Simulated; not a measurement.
# C6H16F2N2Zr: single points with varied inputs, part 2 of 2

Gaussian basis; the settings change from run to run. Earlier steps stand in the parts before.

### 8 PBE-QIDH/def2-mTZVPP

This run has high accuracy.

The input, in.yaml:

```yaml
crystal:
  periodic: [false, false, false]
  atoms:
    - {symbol: C, position_ang: [0.027678, 1.589888, 2.160133]}
    - {symbol: N, position_ang: [0.259800, 2.139730, 0.851581]}
    - {symbol: C, position_ang: [0.053177, 3.569371, 0.796327]}
    - {symbol: Zr, position_ang: [0.814650, 1.341371, -0.920842]}
    - {symbol: F, position_ang: [2.546690, 2.043553, -1.376590]}
    - {symbol: F, position_ang: [-0.510310, 1.863563, -2.226544]}
    - {symbol: N, position_ang: [0.972281, -0.660937, -0.653674]}
    - {symbol: C, position_ang: [-0.058892, -1.695826, -0.623813]}
    - {symbol: C, position_ang: [-1.419818, -1.007468, -0.634789]}
    - {symbol: C, position_ang: [0.087016, -2.525782, 0.649516]}
    - {symbol: C, position_ang: [0.068939, -2.601338, -1.847132]}
    - {symbol: H, position_ang: [0.692106, 2.041370, 2.911211]}
    - {symbol: H, position_ang: [0.208841, 0.513814, 2.158804]}
    - {symbol: H, position_ang: [-1.006070, 1.762758, 2.495080]}
    - {symbol: H, position_ang: [-0.977826, 3.843772, 1.060565]}
    - {symbol: H, position_ang: [0.732615, 4.107413, 1.471980]}
    - {symbol: H, position_ang: [0.233651, 3.960088, -0.214591]}
    - {symbol: H, position_ang: [1.897084, -1.077257, -0.593934]}
    - {symbol: H, position_ang: [-1.561454, -0.419408, -1.546882]}
    - {symbol: H, position_ang: [-1.530558, -0.345697, 0.230739]}
    - {symbol: H, position_ang: [-2.226328, -1.741764, -0.592044]}
    - {symbol: H, position_ang: [-0.674017, -3.309031, 0.697488]}
    - {symbol: H, position_ang: [-0.012186, -1.893184, 1.534210]}
    - {symbol: H, position_ang: [1.067874, -3.008252, 0.685185]}
    - {symbol: H, position_ang: [-0.041036, -2.020180, -2.765225]}
    - {symbol: H, position_ang: [1.049295, -3.085329, -1.866888]}
    - {symbol: H, position_ang: [-0.693199, -3.385228, -1.839859]}
basis:
  gaussian: {orbitals: def2-mTZVPP}
hamiltonian: {xc: {name: PBE-QIDH}}
accuracy: high
output: {forces: true}
```

Launch:

```sh
dft run in.yaml --threads 11 --pin off --events-out ev --progress --plain --max-ram 110592MiB --backend cuda --devices 0, --max-vram 75GiB
```

Standard output:

```text
Functional definition: PBE-QIDH
  name "PBE-QIDH"
  cite "Brémond, Sancho-García, Pérez-Jiménez & Adamo, J. Chem. Phys. 141, 031101 (2014) doi:10.1063/1.4890314"
  cite "Perdew, Burke & Ernzerhof, Phys. Rev. Lett. 77, 3865 (1996) doi:10.1103/PhysRevLett.77.3865"
  parameter a = 3^(-1/3)
  parameter c = 1/3
  exchange = (1 - a)*pbe_x + a*exact_x
  correlation = (1 - c)*pbe_c + c*(mp2_os + mp2_ss)
7309 factors; integrals over basis functions are off by at most 7.1e-8 eV
mean field evaluation 1: about -16131.2150 eV, gradient 8.4e1 eV
mean field evaluation 2: about -16131.3611 eV, gradient 8.4e1 eV
mean field evaluation 4: about -16144.9309 eV, gradient 1.0e1 eV
mean field evaluation 8: about -16145.1804 eV, gradient 7.6e-1 eV
mean field evaluation 16: about -16145.1817 eV, gradient 6.2e-4 eV
mean field -16145.18165511 eV, -593.3244822283 hartree, gradient 1.6e-8 eV, S^2 0.000000; 0 other end points of the search recorded, 0 dependent functions left out
10 core orbitals not correlated: weight in the atoms' cores, before any rotation towards them, 1.000 or more for the frozen orbitals, at most 0.000 for the correlated occupied ones
reference -16145.18165779 eV, -593.3244823268 hartree; 38, 38 occupied and 275, 275 virtual orbitals, 7309 factors
second order -61.80684617 eV of doubles, -0.00000000 eV of singles
the calculation of the forces begins
Total energy: -16165.78393985 eV, -594.0816022277 hartree
Atom 0 at     0.027678     1.589888     2.160133 Å, force    -0.046948    -0.032549     0.238709 eV/Å
Atom 1 at     0.259800     2.139730     0.851581 Å, force    -0.046255     0.051559     0.156427 eV/Å
Atom 2 at     0.053177     3.569371     0.796327 Å, force    -0.051130     0.246031     0.032250 eV/Å
Atom 3 at     0.814650     1.341371    -0.920842 Å, force    -0.042581    -0.033872     0.141490 eV/Å
Atom 4 at     2.546690     2.043553    -1.376590 Å, force     0.326241     0.123860    -0.088399 eV/Å
Atom 5 at    -0.510310     1.863563    -2.226544 Å, force    -0.245807     0.094472    -0.237876 eV/Å
Atom 6 at     0.972281    -0.660937    -0.653674 Å, force     0.052271    -0.348496     0.047522 eV/Å
Atom 7 at    -0.058892    -1.695826    -0.623813 Å, force    -0.080161    -0.077812     0.004261 eV/Å
Atom 8 at    -1.419818    -1.007468    -0.634789 Å, force    -0.039464     0.022944    -0.006029 eV/Å
Atom 9 at     0.087016    -2.525782     0.649516 Å, force     0.014875    -0.027198     0.037044 eV/Å
Atom 10 at     0.068939    -2.601338    -1.847132 Å, force     0.017503    -0.021464    -0.035778 eV/Å
Atom 11 at     0.692106     2.041370     2.911211 Å, force    -0.090063    -0.057714    -0.142857 eV/Å
Atom 12 at     0.208841     0.513814     2.158804 Å, force    -0.018732     0.149052    -0.029065 eV/Å
Atom 13 at    -1.006070     1.762758     2.495080 Å, force     0.156161    -0.015943    -0.084117 eV/Å
Atom 14 at    -0.977826     3.843772     1.060565 Å, force     0.156353    -0.075403    -0.041821 eV/Å
Atom 15 at     0.732615     4.107413     1.471980 Å, force    -0.090405    -0.115890    -0.101402 eV/Å
Atom 16 at     0.233651     3.960088    -0.214591 Å, force    -0.017704    -0.077494     0.127734 eV/Å
Atom 17 at     1.897084    -1.077257    -0.593934 Å, force    -0.089184     0.057582    -0.012594 eV/Å
Atom 18 at    -1.561454    -0.419408    -1.546882 Å, force     0.035401    -0.080958     0.096304 eV/Å
Atom 19 at    -1.530558    -0.345697     0.230739 Å, force     0.036485    -0.087379    -0.090380 eV/Å
Atom 20 at    -2.226328    -1.741764    -0.592044 Å, force     0.106746     0.076913    -0.004912 eV/Å
Atom 21 at    -0.674017    -3.309031     0.697488 Å, force     0.091467     0.103658    -0.021745 eV/Å
Atom 22 at    -0.012186    -1.893184     1.534210 Å, force     0.009649    -0.065462    -0.127691 eV/Å
Atom 23 at     1.067874    -3.008252     0.685185 Å, force    -0.124089     0.069370    -0.020012 eV/Å
Atom 24 at    -0.041036    -2.020180    -2.765225 Å, force     0.011835    -0.055865     0.129437 eV/Å
Atom 25 at     1.049295    -3.085329    -1.866888 Å, force    -0.124286     0.071176     0.018259 eV/Å
Atom 26 at    -0.693199    -3.385228    -1.839859 Å, force     0.091823     0.106883     0.015239 eV/Å
Dipole moment:    -0.177017    -0.431462     0.481964 e Å
```

It took 8.5 s on 1 × H100 with 11 threads of AMD EPYC 7R13, shared host; peak host memory 5.1 GiB.

Largest force 0.360 eV/Å, dipole 3.22 D.

### 9 r2SCAN/def2-SVPD

This run has charge +1, multiplicity 2, D3(BJ) dispersion, high accuracy.

in.yaml, as its differences from that of step 8:

```diff
@@ -31,5 +31,6 @@
 basis:
-  gaussian: {orbitals: def2-mTZVPP}
-hamiltonian: {xc: {name: PBE-QIDH}}
+  gaussian: {orbitals: def2-SVPD}
+total_charge: 1
+magnetization: {spin_polarized: true, initial_magnetization: 1}
+hamiltonian: {xc: {name: r2SCAN}, dispersion: d3bj}
 accuracy: high
-output: {forces: true}
```

Same command.

Standard output:

```text
Warning: the engine holds no damping parameters fitted to this dispersion correction and functional, so the run takes those fitted to r2scan beside the three-body term, which d3bj leaves out (hamiltonian.dispersion, under Limitations)
Functional definition: r2SCAN
  name "r2SCAN"
  cite "Furness, Kaplan, Ning, Perdew & Sun, J. Phys. Chem. Lett. 11, 8208 (2020) doi:10.1021/acs.jpclett.0c02405"
  cite "Furness, Kaplan, Ning, Perdew & Sun, J. Phys. Chem. Lett. 11, 9248 (2020) doi:10.1021/acs.jpclett.0c03077"
  parent r2scan
  parameter k0 = 0.174
  parameter k1 = 0.065
  parameter a1 = 4.9479
  exchange = r2scan_x(k0 = k0, k1 = k1, a1 = a1)
  correlation = r2scan_c
7608 factors; integrals over basis functions are off by at most 1.0e-8 eV
mean field evaluation 1: about -16124.5470 eV, gradient 8.9e1 eV
mean field evaluation 2: about -15838.5945 eV, gradient 2.5e2 eV
mean field evaluation 4: about -16149.4766 eV, gradient 4.2e1 eV
mean field evaluation 8: about -16158.1524 eV, gradient 8.7e0 eV
mean field evaluation 16: about -16158.6406 eV, gradient 5.6e-2 eV
mean field evaluation 32: about -16158.6406 eV, gradient 8.4e-7 eV
mean field -16158.64062383 eV, -593.8190902058 hartree, gradient 3.0e-8 eV, S^2 0.761576; 4 other end points of the search recorded, 0 dependent functions left out
reference -16158.64063112 eV, -593.8190904737 hartree; 48, 47 occupied and 320, 321 virtual orbitals, 7608 factors
Total energy: -16158.88311134 eV, -593.8280014575 hartree
```

Wall time 11 s (1 × H100 with 11 threads of AMD EPYC 7R13, shared host); peak host memory 2.4 GiB.

⟨S²⟩ 0.762.

### 10 SVWN5/def2-SVP

Options: a point charge of 1.00 e beside it.

in.yaml, as its differences from that of step 9:

```diff
@@ -31,6 +31,4 @@
 basis:
-  gaussian: {orbitals: def2-SVPD}
-total_charge: 1
-magnetization: {spin_polarized: true, initial_magnetization: 1}
-hamiltonian: {xc: {name: r2SCAN}, dispersion: d3bj}
-accuracy: high
+  gaussian: {orbitals: def2-SVP, point_charges: [{charge: 1.00, position_ang: [6.735, -0.039, -0.156]}]}
+hamiltonian: {xc: {name: SVWN5}}
+output: {forces: true}
```

Launch:

```sh
dft run in.yaml --threads 11 --pin off --events-out ev --progress --plain --max-ram 110592MiB --backend cpu
```

Standard output:

```text
Functional definition: SVWN5
  name "SVWN5"
  cite "Dirac, Proc. Camb. Phil. Soc. 26, 376 (1930) doi:10.1017/S0305004100016108"
  cite "Slater, Phys. Rev. 81, 385 (1951) doi:10.1103/PhysRev.81.385"
  cite "Vosko, Wilk & Nusair, Can. J. Phys. 58, 1200 (1980) doi:10.1139/p80-159"
  exchange = slater_x
  correlation = vwn5_c
2794 factors; their error is unknown
mean field evaluation 1: about -16016.3066 eV, gradient 1.2e2 eV
mean field evaluation 2: about -15813.7480 eV, gradient 3.0e2 eV
mean field evaluation 4: about -16049.2721 eV, gradient 2.9e1 eV
mean field evaluation 8: about -16051.0421 eV, gradient 7.5e-1 eV
mean field evaluation 16: about -16050.9312 eV, gradient 1.2e-2 eV
mean field -16050.93118167 eV, -589.8608412145 hartree, gradient 4.0e-5 eV, S^2 0.000000; 0 other end points of the search recorded, 0 dependent functions left out
the calculation of the forces begins
reference -16050.93126015 eV, -589.8608440984 hartree; 48, 48 occupied and 203, 203 virtual orbitals, 2794 factors
Total energy: -16050.93126015 eV, -589.8608440984 hartree
Atom 0 at     0.027678     1.589888     2.160133 Å, force     0.104622     0.328497    -0.866643 eV/Å
Atom 1 at     0.259800     2.139730     0.851581 Å, force     0.101360     0.040553     0.139265 eV/Å
Atom 2 at     0.053177     3.569371     0.796327 Å, force     0.138134    -0.939387    -0.068420 eV/Å
Atom 3 at     0.814650     1.341371    -0.920842 Å, force    -0.796258     0.214337    -0.247756 eV/Å
Atom 4 at     2.546690     2.043553    -1.376590 Å, force     0.260801    -0.100184     0.088208 eV/Å
Atom 5 at    -0.510310     1.863563    -2.226544 Å, force     0.256175    -0.137110     0.326121 eV/Å
Atom 6 at     0.972281    -0.660937    -0.653674 Å, force    -0.616979     0.249662     0.037123 eV/Å
Atom 7 at    -0.058892    -1.695826    -0.623813 Å, force    -0.049124    -0.017299    -0.019877 eV/Å
Atom 8 at    -1.419818    -1.007468    -0.634789 Å, force     0.742050    -0.286340    -0.002752 eV/Å
Atom 9 at     0.087016    -2.525782     0.649516 Å, force    -0.067756     0.451264    -0.669670 eV/Å
Atom 10 at     0.068939    -2.601338    -1.847132 Å, force    -0.067796     0.480099     0.638609 eV/Å
Atom 11 at     0.692106     2.041370     2.911211 Å, force     0.348427     0.264621     0.445570 eV/Å
Atom 12 at     0.208841     0.513814     2.158804 Å, force     0.077308    -0.694306     0.008285 eV/Å
Atom 13 at    -1.006070     1.762758     2.495080 Å, force    -0.545497     0.093262     0.203462 eV/Å
Atom 14 at    -0.977826     3.843772     1.060565 Å, force    -0.562106     0.166467     0.145493 eV/Å
Atom 15 at     0.732615     4.107413     1.471980 Å, force     0.364197     0.323800     0.391129 eV/Å
Atom 16 at     0.233651     3.960088    -0.214591 Å, force     0.094047     0.222492    -0.579170 eV/Å
Atom 17 at     1.897084    -1.077257    -0.593934 Å, force     0.642848    -0.382794     0.031312 eV/Å
Atom 18 at    -1.561454    -0.419408    -1.546882 Å, force    -0.035460     0.380182    -0.548027 eV/Å
Atom 19 at    -1.530558    -0.345697     0.230739 Å, force    -0.039269     0.393102     0.521255 eV/Å
Atom 20 at    -2.226328    -1.741764    -0.592044 Å, force    -0.455551    -0.413475     0.021103 eV/Å
Atom 21 at    -0.674017    -3.309031     0.697488 Å, force    -0.408693    -0.425580     0.021036 eV/Å
Atom 22 at    -0.012186    -1.893184     1.534210 Å, force    -0.080279     0.397319     0.522073 eV/Å
Atom 23 at     1.067874    -3.008252     0.685185 Å, force     0.563480    -0.301963     0.003697 eV/Å
Atom 24 at    -0.041036    -2.020180    -2.765225 Å, force    -0.080786     0.344017    -0.519236 eV/Å
Atom 25 at     1.049295    -3.085329    -1.866888 Å, force     0.562042    -0.296466     0.002138 eV/Å
Atom 26 at    -0.693199    -3.385228    -1.839859 Å, force    -0.406580    -0.424865     0.009286 eV/Å
Dipole moment:    -0.474062    -0.408611     0.499232 e Å
```

It took 1.5 s on 11 threads of AMD EPYC 7R13, shared host.

Largest force 0.952 eV/Å, dipole 3.85 D.

### 11 The runs in one table

| level | charge | multiplicity | geometry | functions | energy (eV) | time |
| --- | --- | --- | --- | --- | --- | --- |
| SVWN5/def2-TZVPD | 0 | 1 | relaxed | 560 | -16068.252 | 2.4 s |
| CCSD/def2-TZVPD | 0 | 1 | relaxed | 560 | -16153.852 | 2.7 min |
| rPW86-PBE/def2-TZVP | -1 | 2 | relaxed | 446 | -16222.500 | 8 s |
| wB97M-V/x2c-TZVPPall | -1 | 2 | relaxed | 613 | -112822.166 | 6.5 s |
| wB97X-V/def2-TZVP | 0 | 1 | relaxed | 446 | -16185.099 | 2 s |
| B97/def2-TZVPP | 0 | 1 | relaxed | 590 | -16185.391 | 2.6 s |
| PBE-QIDH/def2-mTZVPP | 0 | 1 | relaxed | 323 | -16165.784 | 8.5 s |
| r2SCAN/def2-SVPD | 1 | 2 | relaxed | 368 | -16158.883 | 11 s |
| SVWN5/def2-SVP | 0 | 1 | relaxed, point charge | 251 | -16050.931 | 1.5 s |

### 12 What came out

The summary covers parts 1 to 2.

```
                                         quantity                     value
                                             runs                         9
                                         quickest     SVWN5/def2-SVP, 1.5 s
                                          slowest  CCSD/def2-TZVPD, 2.7 min
spread of total energies, same state and geometry                  117.1 eV
                  dipole, same state and geometry            3.13 to 3.22 D
```

What this shows: CCSD/def2-TZVPD took 110 times as long as SVWN5/def2-SVP. The jobs differ in tasks and options as well as level. The totals spread over 117 eV; they can't be compared across methods or bases. At the PBE0-D4/def2-TZVP geometry and in the same state, runs without warnings or point charges leave forces up to 0.68 eV/Å (SVWN5/def2-TZVPD).
